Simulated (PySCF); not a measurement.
**BP86/6-31G(d) (spherical functions) run of BPH3Br (SMILES PBBr)**

What is the vertical singlet–triplet gap of BPH3Br at BP86/6-31G* (spherical functions)? The job is set up through a Python script.

Program for the calculation: PySCF 2.14.0.

## Step 1: The structure to begin with

The species is BPH3Br (6 atoms), meant as a singlet with charge 0. As SMILES, `PBBr`. The coordinates come from a GFN2-xTB relaxation. This is one conformer, not always the lowest.

Bond lengths: P1–B2 1.868 Å, B2–Br3 1.865 Å, P1–H4 1.379 Å, P1–H5 1.380 Å, B2–H6 1.173 Å. Angles: P1–B2–Br3 120.2°, P1–B2–H6 120.9°, Br3–B2–H6 118.3°, B2–P1–H4 101.0°, B2–P1–H5 101.3°, H4–P1–H5 96.7°.

## Step 2: The energy at BP86/6-31G(d) (spherical functions)

calc.py reads:

```python
# PBBr
from pyscf import gto, dft

mol = gto.M(
    atom='''
P     -1.048140     0.256160    -0.357290
B      0.444350    -0.389840     0.561360
Br     1.506080     0.771510     1.562750
H     -1.001700    -0.508820    -1.503720
H     -0.543730     1.412840    -0.914950
H      0.643140    -1.541840     0.651840
''',
    basis='6-31g*',
    max_memory=1860,
    verbose=4,
)

mf = dft.RKS(mol)
mf.xc = 'bp86'
mf.grids.level = 0
mf.conv_tol = 1e-10
mf.kernel()
if not mf.converged:
    mf = mf.newton().run(mf.mo_coeff, mf.mo_occ)

energy = mf.e_tot
print('Final energy', energy)
```

Command:

```sh
$ OMP_NUM_THREADS=1 python calc.py
```

The log of the run:

```text
PySCF version 2.14.0

[INPUT] num. atoms = 6
[INPUT] num. electrons = 58
[INPUT] charge = 0
[INPUT] spin (= nelec alpha-beta = 2S) = 0
[INPUT] symmetry False subgroup None
[INPUT] Mole.unit = angstrom
[INPUT] Symbol           X                Y                Z      unit          X                Y                Z       unit  Magmom
[INPUT]  1 P     -1.048140000000   0.256160000000  -0.357290000000 AA   -1.980697540202   0.484072244069  -0.675180247046 Bohr   0.0
[INPUT]  2 B      0.444350000000  -0.389840000000   0.561360000000 AA    0.839699803450  -0.736690832400   1.060816657286 Bohr   0.0
[INPUT]  3 Br     1.506080000000   0.771510000000   1.562750000000 AA    2.846078721685   1.457942602363   2.953169501164 Bohr   0.0
[INPUT]  4 H     -1.001700000000  -0.508820000000  -1.503720000000 AA   -1.892938658977  -0.961530446701  -2.841618968031 Bohr   0.0
[INPUT]  5 H     -0.543730000000   1.412840000000  -0.914950000000 AA   -1.027500785710   2.669880657831  -1.729004917671 Bohr   0.0
[INPUT]  6 H      0.643140000000  -1.541840000000   0.651840000000 AA    1.215358459753  -2.913655327899   1.231799077036 Bohr   0.0

nuclear repulsion = 193.292702429716
number of shells = 32
number of NR pGTOs = 185
number of NR cGTOs = 70
basis = 6-31g*
ecp = {}

******** <class 'pyscf.dft.rks.RKS'> ********
method = RKS
initial guess = minao
damping factor = 0
level_shift factor = 0
DIIS = <class 'pyscf.scf.diis.CDIIS'>
diis_start_cycle = 1
diis_space = 8
diis_damp = 0
SCF conv_tol = 1e-10
SCF conv_tol_grad = None
SCF max_cycles = 50
direct_scf = True
direct_scf_tol = 1e-13
XC library pyscf.dft.libxc version 7.0.0
    S. Lehtola, C. Steigemann, M. J.T. Oliveira, and M. A.L. Marques.,  SoftwareX 7, 1–5 (2018)
XC functionals = bp86
    A. D. Becke.,  Phys. Rev. A 38, 3098 (1988)
    J. P. Perdew.,  Phys. Rev. B 33, 8822 (1986)
radial grids:
    Treutler-Ahlrichs [JCP 102, 346 (1995); DOI:10.1063/1.469408] (M4) radial grids

becke partition: Becke, JCP 88, 2547 (1988); DOI:10.1063/1.454033
pruning grids: <function nwchem_prune>
grids dens level: 0
symmetrized grids: False
atomic radii adjust function: <function treutler_atomic_radii_adjust>
small_rho_cutoff = 0
Set gradient conv threshold to 1e-05
Initial guess from minao.
tot grids = 7024
init E= -2941.29996809177
  HOMO = -0.280512946402315  LUMO = -0.137440418143249  gap/eV = 3.89320
cycle= 1 E= -2942.17743480455  delta_E= -0.877  |g|= 0.208  |ddm|= 2.41
  HOMO = -0.208623136458964  LUMO = -0.0645342799559323  gap/eV = 3.92086
cycle= 2 E= -2942.17372784402  delta_E= 0.00371  |g|= 0.217  |ddm|= 0.578
  HOMO = -0.233213686412827  LUMO = -0.100688448801628  gap/eV = 3.60620
cycle= 3 E= -2942.18657307059  delta_E= -0.0128  |g|= 0.0882  |ddm|= 0.388
  HOMO = -0.235938552112714  LUMO = -0.0960934098049107  gap/eV = 3.80538
cycle= 4 E= -2942.18927086936  delta_E= -0.0027  |g|= 0.0152  |ddm|= 0.13
  HOMO = -0.23448711499248  LUMO = -0.0960736012604944  gap/eV = 3.76642
cycle= 5 E= -2942.18934310418  delta_E= -7.22e-05  |g|= 0.00378  |ddm|= 0.0258
  HOMO = -0.234901740228803  LUMO = -0.0961350137469932  gap/eV = 3.77603
cycle= 6 E= -2942.18934767848  delta_E= -4.57e-06  |g|= 0.00145  |ddm|= 0.00791
  HOMO = -0.234909643439538  LUMO = -0.096201770530616  gap/eV = 3.77443
cycle= 7 E= -2942.18934855026  delta_E= -8.72e-07  |g|= 0.000247  |ddm|= 0.00299
  HOMO = -0.234900002156794  LUMO = -0.0961796905917067  gap/eV = 3.77477
cycle= 8 E= -2942.18934856499  delta_E= -1.47e-08  |g|= 4.64e-05  |ddm|= 0.000431
  HOMO = -0.234899622882137  LUMO = -0.0961816678890415  gap/eV = 3.77471
cycle= 9 E= -2942.18934856579  delta_E= -8.02e-10  |g|= 1.17e-05  |ddm|= 9.99e-05
  HOMO = -0.234900066293275  LUMO = -0.0961825918727817  gap/eV = 3.77469
cycle= 10 E= -2942.18934856585  delta_E= -5.28e-11  |g|= 1.73e-06  |ddm|= 2.44e-05
  HOMO = -0.234900213978742  LUMO = -0.0961825962485641  gap/eV = 3.77470
Extra cycle  E= -2942.18934856584  delta_E= 1e-11  |g|= 1.76e-06  |ddm|= 6.97e-06
converged SCF energy = -2942.18934856584
Final energy -2942.189348565836
```

It took 1.6 s on 1 thread of Intel Xeon Platinum 8488C (Sapphire Rapids), shared host; peak memory 0.16 GiB.

## Step 3: The triplet, same level

run.py reads:

```python
from pyscf import gto, dft

mol = gto.Mole()
mol.atom = '''
P     -1.048140     0.256160    -0.357290
B      0.444350    -0.389840     0.561360
Br     1.506080     0.771510     1.562750
H     -1.001700    -0.508820    -1.503720
H     -0.543730     1.412840    -0.914950
H      0.643140    -1.541840     0.651840
'''
mol.basis = '6-31g*'
mol.max_memory = 1860
mol.spin = 2
mol.verbose = 4
mol.build()

myscf = dft.UKS(mol)
myscf.xc = 'bp86'
myscf.conv_tol = 1e-10
myscf.grids.level = 0
myscf.kernel()
if not myscf.converged:
    myscf = myscf.newton().run(myscf.mo_coeff, myscf.mo_occ)

etot = myscf.e_tot
print('E = %.10f Eh' % etot)
```

Command:

```sh
$ OMP_NUM_THREADS=1 python run.py
```

The log of the run:

```text
PySCF version 2.14.0

[INPUT] num. atoms = 6
[INPUT] num. electrons = 58
[INPUT] charge = 0
[INPUT] spin (= nelec alpha-beta = 2S) = 2
[INPUT] symmetry False subgroup None
[INPUT] Mole.unit = angstrom
[INPUT] Symbol           X                Y                Z      unit          X                Y                Z       unit  Magmom
[INPUT]  1 P     -1.048140000000   0.256160000000  -0.357290000000 AA   -1.980697540202   0.484072244069  -0.675180247046 Bohr   0.0
[INPUT]  2 B      0.444350000000  -0.389840000000   0.561360000000 AA    0.839699803450  -0.736690832400   1.060816657286 Bohr   0.0
[INPUT]  3 Br     1.506080000000   0.771510000000   1.562750000000 AA    2.846078721685   1.457942602363   2.953169501164 Bohr   0.0
[INPUT]  4 H     -1.001700000000  -0.508820000000  -1.503720000000 AA   -1.892938658977  -0.961530446701  -2.841618968031 Bohr   0.0
[INPUT]  5 H     -0.543730000000   1.412840000000  -0.914950000000 AA   -1.027500785710   2.669880657831  -1.729004917671 Bohr   0.0
[INPUT]  6 H      0.643140000000  -1.541840000000   0.651840000000 AA    1.215358459753  -2.913655327899   1.231799077036 Bohr   0.0

nuclear repulsion = 193.292702429716
number of shells = 32
number of NR pGTOs = 185
number of NR cGTOs = 70
basis = 6-31g*
ecp = {}

[... 35 lines left out ...]
[... the frontier-level lines of each cycle are left out ...]
[... 5 lines left out ...]
[... 5 lines left out ...]
[... 5 lines left out ...]
[... 5 lines left out ...]
[... 5 lines left out ...]
[... 5 lines left out ...]
[... 5 lines left out ...]
[... 5 lines left out ...]

cycle= 9 E= -2942.05845755809  delta_E= -4.83e-07  |g|= 0.000424  |ddm|= 0.00218


cycle= 10 E= -2942.05845776049  delta_E= -2.02e-07  |g|= 9.57e-05  |ddm|= 0.00139


cycle= 11 E= -2942.05845776871  delta_E= -8.22e-09  |g|= 2.39e-05  |ddm|= 0.000212


cycle= 12 E= -2942.05845776927  delta_E= -5.6e-10  |g|= 7.19e-06  |ddm|= 6.79e-05


cycle= 13 E= -2942.0584577693  delta_E= -3.27e-11  |g|= 4.18e-06  |ddm|= 2.6e-05


Extra cycle  E= -2942.058457769  delta_E= 2.97e-10  |g|= 1.64e-05  |ddm|= 5.43e-05
converged SCF energy = -2942.058457769  <S^2> = 2.0036044  2S+1 = 3.002402
E = -2942.0584577690 Eh
```

Run time: 1.8 s. Hardware: 1 thread of Intel Xeon Platinum 8488C (Sapphire Rapids), shared host; peak memory 0.15 GiB.

## Step 4: Results

Level: BP86/6-31G* (spherical functions).

| quantity | value |
| --- | --- |
| singlet: total energy | -2942.18935 Eh |
| singlet: dipole moment | 1.12 D |
| singlet: HOMO energy | -6.39 eV |
| singlet: LUMO energy | -2.62 eV |
| singlet: HOMO–LUMO gap | 3.77 eV |
| triplet: total energy | -2942.05846 Eh |
| triplet: dipole moment | 2.07 D |
| triplet: HOMO energy (highest over α and β) | -2.78 eV |
| triplet: ⟨S²⟩ | 2.004 |
| vertical energy of the triplet above the singlet | 3.562 eV |

**Reading.** At this shape the triplet lies 3.56 eV (82 kcal/mol) above the singlet. Mulliken charges (singlet) run from -0.09 on P1 to +0.07 on H5; they depend strongly on the basis. Mulliken charges (triplet) run from -0.29 on B2 to +0.10 on P1.
